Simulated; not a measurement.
**Nudged elastic band run: AlW$_{12}$C$_{12}$**

input.yaml

```yaml
crystal:
  lattice:
    - [5.8016, 0.0, 0.0]
    - [0.0, 5.659, 0.0]
    - [0.0, 0.0, 18.699111]
  atoms:
    - { symbol: W, position: [0.0, 0.0, 0.0534785] }
    - { symbol: C, position: [0.5020241, 0.24928631, 0.13930053] }
    - { symbol: W, position: [0.24966034, 0.00123552, 0.18611017] }
    - { symbol: C, position: [0.24963199, 0.25081604, 0.2739513] }
    - { symbol: W, position: [0.49440921, -0.00195856, 0.32269518] }
    - { symbol: C, position: [0.5068259, 0.22315532, 0.40493754] }
    - { symbol: W, position: [0.0, 0.5, 0.0534785] }
    - { symbol: C, position: [0.50147028, 0.75048685, 0.13937657] }
    - { symbol: W, position: [0.25192278, 0.5003461, 0.18626939] }
    - { symbol: C, position: [0.25040863, 0.7521554, 0.273115] }
    - { symbol: W, position: [0.50457666, 0.49262092, 0.32219442] }
    - { symbol: C, position: [0.33039939, 0.6849326, 0.39494742] }
    - { symbol: W, position: [0.5, 0.0, 0.0534785] }
    - { symbol: C, position: [0.99937474, 0.25031347, 0.13950032] }
    - { symbol: W, position: [0.75006136, -0.00149164, 0.18679965] }
    - { symbol: C, position: [0.75225163, 0.24623234, 0.27428324] }
    - { symbol: W, position: [0.99384225, 0.00636899, 0.32192637] }
    - { symbol: C, position: [0.94937293, 0.28828447, 0.40266583] }
    - { symbol: W, position: [0.5, 0.5, 0.0534785] }
    - { symbol: C, position: [1.00042989, 0.74954468, 0.13930595] }
    - { symbol: W, position: [0.75148973, 0.50015113, 0.1869526] }
    - { symbol: C, position: [0.75080894, 0.74803003, 0.27938245] }
    - { symbol: W, position: [1.00414212, 0.50358169, 0.32174647] }
    - { symbol: C, position: [1.1630224, 0.82754019, 0.41458256] }
    - { symbol: Al, position: [0.21196745, 0.15539301, 0.44992978] }
basis:
  ecutwfc: 420.0
kpoints:
  mp_grid: { grid: [3, 3, 1] }
hamiltonian:
  xc: pbe
  dispersion: d3bj
  pseudopotentials: { kind: paw, paw: { folder: soft_1 } }
scf:
  occupations: { method: gaussian, width: 0.15 }
  lower_state_search: "off"
neb:
  images: 7
  f_tol: 0.05
  initial_path: idpp
  max_iterations: 32
  constraints: [{ sites: [0, 6, 12, 18] }]
  final_atoms:
    - { symbol: W, position: [0.0, 0.0, 0.0534785] }
    - { symbol: C, position: [0.50147028, 0.25048685, 0.13937657] }
    - { symbol: W, position: [0.25192278, 0.0003461, 0.18626939] }
    - { symbol: C, position: [0.25040863, 0.2521554, 0.273115] }
    - { symbol: W, position: [0.50457666, -0.00737908, 0.32219442] }
    - { symbol: C, position: [0.33039939, 0.1849326, 0.39494742] }
    - { symbol: W, position: [0.0, 0.5, 0.0534785] }
    - { symbol: C, position: [0.5020241, 0.74928631, 0.13930053] }
    - { symbol: W, position: [0.24966034, 0.50123552, 0.18611017] }
    - { symbol: C, position: [0.24963199, 0.75081604, 0.2739513] }
    - { symbol: W, position: [0.49440921, 0.49804144, 0.32269518] }
    - { symbol: C, position: [0.5068259, 0.72315532, 0.40493754] }
    - { symbol: W, position: [0.5, 0.0, 0.0534785] }
    - { symbol: C, position: [1.00042989, 0.24954468, 0.13930595] }
    - { symbol: W, position: [0.75148973, 0.00015113, 0.1869526] }
    - { symbol: C, position: [0.75080894, 0.24803003, 0.27938245] }
    - { symbol: W, position: [1.00414212, 0.00358169, 0.32174647] }
    - { symbol: C, position: [1.1630224, 0.32754019, 0.41458256] }
    - { symbol: W, position: [0.5, 0.5, 0.0534785] }
    - { symbol: C, position: [0.99937474, 0.75031347, 0.13950032] }
    - { symbol: W, position: [0.75006136, 0.49850836, 0.18679965] }
    - { symbol: C, position: [0.75225163, 0.74623234, 0.27428324] }
    - { symbol: W, position: [0.99384225, 0.50636899, 0.32192637] }
    - { symbol: C, position: [0.94937293, 0.78828447, 0.40266583] }
    - { symbol: Al, position: [0.21196745, 0.65539301, 0.44992978] }
  order_check: true
```

Launched with:

```bash
$ dft run input.yaml --threads 4 --pin off --max-ram 10240MiB --backend cpu --events-out ev --progress --plain --runs-dir out
```

Output, in part (warnings, iteration lines):

```
NEB end point (image 0): max|allowed force component| = 2.371e-2 eV/Å (the criterion of neb.relax_end_points is 1.000e-2)
NEB end point (image 8): max|allowed force component| = 2.371e-2 eV/Å (the criterion of neb.relax_end_points is 1.000e-2)
WARN: dispersion: an atom stands within reach of a switch of its C6 between two reference coordination numbers of its element: through that C6 alone, e_disp changes by 0.025 eV or more while the distances to its neighbours run over a stretch of 0.05 Å that contains this geometry (sites counted from …
NEB iter   1: max|band force component| = 4.105e0 eV/Å  barrier→ = 5.9933 eV  barrier← = 5.9933 eV  Δτ_max = 0.2000 Å  (125 SCF iters)
NEB iter   2: max|band force component| = 5.134e0 eV/Å  barrier→ = 3.9552 eV  barrier← = 3.9552 eV  Δτ_max = 0.1050 Å  (73 SCF iters)
NEB iter   3: max|band force component| = 3.903e0 eV/Å  barrier→ = 2.9642 eV  barrier← = 2.9642 eV  Δτ_max = 0.1056 Å  (70 SCF iters)
NEB iter   4: max|band force component| = 3.076e0 eV/Å  barrier→ = 1.9960 eV  barrier← = 1.9960 eV  Δτ_max = 0.0509 Å  (66 SCF iters)
NEB iter   5: max|band force component| = 2.080e0 eV/Å  barrier→ = 1.4833 eV  barrier← = 1.4833 eV  Δτ_max = 0.1056 Å  (64 SCF iters)
NEB iter   6: max|band force component| = 2.555e0 eV/Å  barrier→ = 1.2225 eV  barrier← = 1.2225 eV  Δτ_max = 0.0523 Å  (65 SCF iters)
NEB iter   7: max|band force component| = 1.321e0 eV/Å  barrier→ = 1.1197 eV  barrier← = 1.1197 eV  Δτ_max = 0.1094 Å  (58 SCF iters)
NEB iter   8: max|band force component| = 3.706e0 eV/Å  barrier→ = 0.9844 eV  barrier← = 0.9844 eV  Δτ_max = 0.0517 Å  (64 SCF iters)
[... lines left out ...]
Error: NEB band did not converge after 32 iterations: max|band force component| = 8.97e-1 eV/Å (threshold 5.0e-2); raise `neb.max_iterations` in a new run, which can start from the last band evaluated (`neb.initial_path`, with `crystal.atoms` and `neb.final_atoms` set to its first and last images), …
```

It did not converge within its limit. The band didn't meet its force threshold, so its energies are provisional: the largest band force was still 0.90 eV/Å, and over the last iterations the top moved between 0.59 and 0.61 eV. Neighbouring images lie up to 1.9 Å apart, so the band is torn or far too coarse. Inner images lie below an end point, which means an intermediate or an end that isn't the lowest structure nearby. Limits of this set-up: coarse k mesh, thin slab, slab without dipole correction, a typed lattice constant that wasn't relaxed here.

Final band (atoms are numbered from 1 in the order of the input):

```csv
image,path coordinate (Å),energy (eV),C6–Al25 (Å),C12–W23 (Å),C12–C24 (Å)
0,0.00,0.00,1.94,2.55,1.31
1,1.55,-1.60,1.98,2.95,1.33
2,3.09,0.20,2.26,3.11,1.33
3,4.64,0.59,1.88,3.17,1.33
4,6.44,-0.91,2.07,3.36,1.36
5,8.31,-0.16,2.56,3.28,1.37
6,10.19,-0.03,2.81,3.40,1.36
7,12.00,0.21,2.67,2.61,1.47
8,13.62,0.00,2.94,3.45,2.59
```

Run time: 52 min on 4 threads of Arm Neoverse V2, on a shared host, peak memory 4 GiB.
